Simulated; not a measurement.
# TlSn (P4/mmm): cell relaxations under several functionals

Aim: cell relaxations under several functionals, for TlSn (P4/mmm), run from a script.

All numbers are computed with an electronic-structure code through its Python package. The levels of theory stand in the script.

## (1) The structure

The structure is tetragonal, space group P4/mmm (No. 123). The conventional cell has a = 3.615 Å, b = 3.615 Å, c = 4.375 Å, α = 90.00°, β = 90.00°, γ = 90.00°. Tl (site symmetry 4/mmm) is surrounded by 8 Sn at 3.36 Å and 4 Tl at 3.61 Å. Around Sn (site symmetry 4/mmm) lie 8 Tl at 3.36 Å and 4 Sn at 3.61 Å.

No structure file is read: the coordinates are typed or built in the script.

## (2) The script

Input file tlsn.py:

```python
# -*- coding: utf-8 -*-
'''Relaxed cell of TlSn under several functionals.'''

import dft as az
import numpy as np

def edges_and_angles(cell):
    cell = np.asarray(cell)
    a, b, c = np.linalg.norm(cell, axis=1)
    cosines = cell[1] @ cell[2] / (b * c), cell[0] @ cell[2] / (a * c), cell[0] @ cell[1] / (a * b)
    return (a, b, c, *np.degrees(np.arccos(cosines)))


def main():
    crystal = (
        az.Lattice.from_parameters(3.61473, 3.61473, 4.375, alpha=90, beta=90, gamma=90)
        .space_group(123, hermann_mauguin='P4/mmm')
        .atom('Tl', (0.0, 0.0, 0.0))
        .atom('Sn', (0.5, 0.5, 0.5))
    )

    job = (
        crystal.calculation()
        .kpoints(9, 9, 8)
        .occupations(az.OccupationsMethod.FERMI_DIRAC, width=0.1)
        .relax(cell=True, force_tolerance=0.05)
    )

    levels = [('pbesol', 'none'), ('lda', 'none'), ('pbesol', 'd3bj')]
    print('level            a       b       c    alpha   beta  gamma  V/atom  steps')
    for name, dispersion in levels:
        seen = []
        run = job.functional(name, dispersion=dispersion).session().plan()
        outcome = run.execute(on_event=lambda e: seen.append(e) if e['event'] == 'relax_step' else None)
        cell = outcome.lattice.cell_ang
        label = name if dispersion == 'none' else f'{name}+{dispersion}'
        print('{:13s} {:7.4f} {:7.4f} {:7.4f} {:6.2f} {:6.2f} {:6.2f}'.format(label, *edges_and_angles(cell)), f'{abs(np.linalg.det(cell)) / len(outcome.lattice.sites):7.3f} {len(seen):5d}')


if __name__ == '__main__':
    main()
```

## (3) What the engine is handed

The engine receives this input (first run):

```yaml
crystal:
  lattice:
    a: 3.61473
    b: 3.61473
    c: 4.375
    alpha: 90.0
    beta: 90.0
    gamma: 90.0
  space_group: 123
  setting:
    hermann_mauguin: P4/mmm
  atoms:
    - { symbol: Tl, position: [0.0, 0.0, 0.0] }
    - { symbol: Sn, position: [0.5, 0.5, 0.5] }
kpoints:
  mp_grid:
    grid: [9, 9, 8]
hamiltonian:
  xc: pbesol
  dispersion: none
scf:
  occupations:
    method: fermi_dirac
    width: 0.1
relax:
  f_tol: 0.05
  cell: {}
```

## (4) Running it

Started as:

```
python tlsn.py
```

Output:

```text
level            a       b       c    alpha   beta  gamma  V/atom  steps
DeckWarning: basis.ecutwfc = 420 eV, auto-derived from the records' recommended cutoffs: set by Tl (normal level)
pbesol         3.4817  3.4817  4.5224  90.00  90.00  90.00  27.411     8
lda            3.4482  3.4482  4.4555  90.00  90.00  90.00  26.488     7
pbesol+d3bj    3.4258  3.4258  4.4450  90.00  90.00  90.00  26.084     7
```

(Warnings from the package without file and line.)

Wall time 58 s (1 thread of Arm Neoverse V2, shared host); peak memory 0.48 GiB.

## (5) Inputs of later runs

The engine's inputs for the other runs:

Run 2, against run 1:

```diff
@@ -19 +19 @@
-  xc: pbesol
+  xc: lda
```

Run 3, against run 1:

```diff
@@ -20 +20 @@
-  dispersion: none
+  dispersion: d3bj
```

## (6) The runs side by side

One row for each of the 3 runs:

```tsv
run	functional	dispersion	energy (eV/atom)	final volume (Å³/atom)	SCF cycles in all	CPU time (s)
1	pbesol	none	-8622.7021	27.41	37	21
2	lda	none	-8513.0320	26.49	35	18
3	pbesol	d3bj	-8623.1067	26.08	34	19
```

Energies are free energies F = E - TS of the smeared occupations. Totals hang on method, basis and potentials, so only like runs compare.

## (7) The relaxation of run 1, step by step

Step by step:

| step | energy from step 1 (eV/cell) | largest force component (eV/Å) | pressure (GPa) | volume (Å³) |
| --- | --- | --- | --- | --- |
| 1 | 0.0000 | 0.0000 | -1.78 | 57.16 |
| 2 | -0.0161 | 0.0000 | 0.03 | 54.76 |
| 3 | -0.0184 | 0.0000 | 0.13 | 54.66 |
| 4 | -0.0223 | 0.0000 | 0.20 | 54.66 |
| 5 | -0.0234 | 0.0000 | -0.02 | 54.87 |
| 6 | -0.0235 | 0.0000 | -0.01 | 54.82 |
| 7 | -0.0239 | 0.0000 | 0.00 | 54.82 |
| 8 | -0.0234 | 0.0000 | -0.01 | 54.82 |

Step 1 is the start. Step 8 repeats the geometry before it on a plane-wave basis chosen anew for that cell, so its energy need not be comparable with the rows above.

|  | before | after | change |
| --- | --- | --- | --- |
| a (Å) | 3.615 | 3.482 | -3.7 % |
| b (Å) | 3.615 | 3.482 | -3.7 % |
| c (Å) | 4.375 | 4.522 | +3.4 % |
| volume (Å³/atom) | 28.58 | 27.41 | -4.1 % |
| shortest distance (Å) | 3.364 | 3.343 | -0.6 % |
| space group (0.01 Å) | P4/mmm | P4/mmm | same |

Forces and stress were held to the start's 16 operations: a distortion of lower symmetry was not tested.

## (8) How the relaxation of run 3 went

Step by step:

```csv
step,energy from step 1 (eV/cell),largest force component (eV/Å),pressure (GPa),volume (Å³)
1,0.0000,0.0000,-3.99,57.16
2,-0.0710,0.0000,0.33,51.82
3,-0.0728,0.0000,-0.03,52.17
4,-0.0764,0.0000,-0.77,52.95
5,-0.0782,0.0000,-0.24,52.40
6,-0.0790,0.0000,0.01,52.17
7,-0.0781,0.0000,0.00,52.17
```

Step 1 is the start. Step 7 repeats the geometry before it on a plane-wave basis chosen anew for that cell, so its energy need not be comparable with the rows above.

|  | before | after | change |
| --- | --- | --- | --- |
| a (Å) | 3.615 | 3.426 | -5.2 % |
| b (Å) | 3.615 | 3.426 | -5.2 % |
| c (Å) | 4.375 | 4.445 | +1.6 % |
| volume (Å³/atom) | 28.58 | 26.08 | -8.7 % |
| shortest distance (Å) | 3.364 | 3.287 | -2.3 % |
| space group (0.01 Å) | P4/mmm | P4/mmm | same |

The run keeps the 16 symmetry operations of the start, so it could not have lowered the symmetry.

## (9) Summary of results

```
      quantity                                          value
 runs compared                                              3
relaxed volume  26.08 (pbesol d3bj) to 27.41 Å³/atom (pbesol)
```

From smallest to largest: PBEsol+D3BJ (26.08 Å³ an atom, -8.7 % against the start), LDA (26.49 Å³ an atom, -7.3 % against the start) and PBEsol (27.41 Å³ an atom, -4.1 % against the start). The spread is 5.1 % in volume. In run 1, over 6 moves the cell shrank by 4.1 % in volume, and the space group stayed P4/mmm. In run 3, the volume shrank by 8.7 % over 5 moves, and the space group stayed P4/mmm. Forces vanish by symmetry, so the ions can't move, and the end may be a saddle. Spin-orbit coupling, which matters for elements this heavy, is left out.
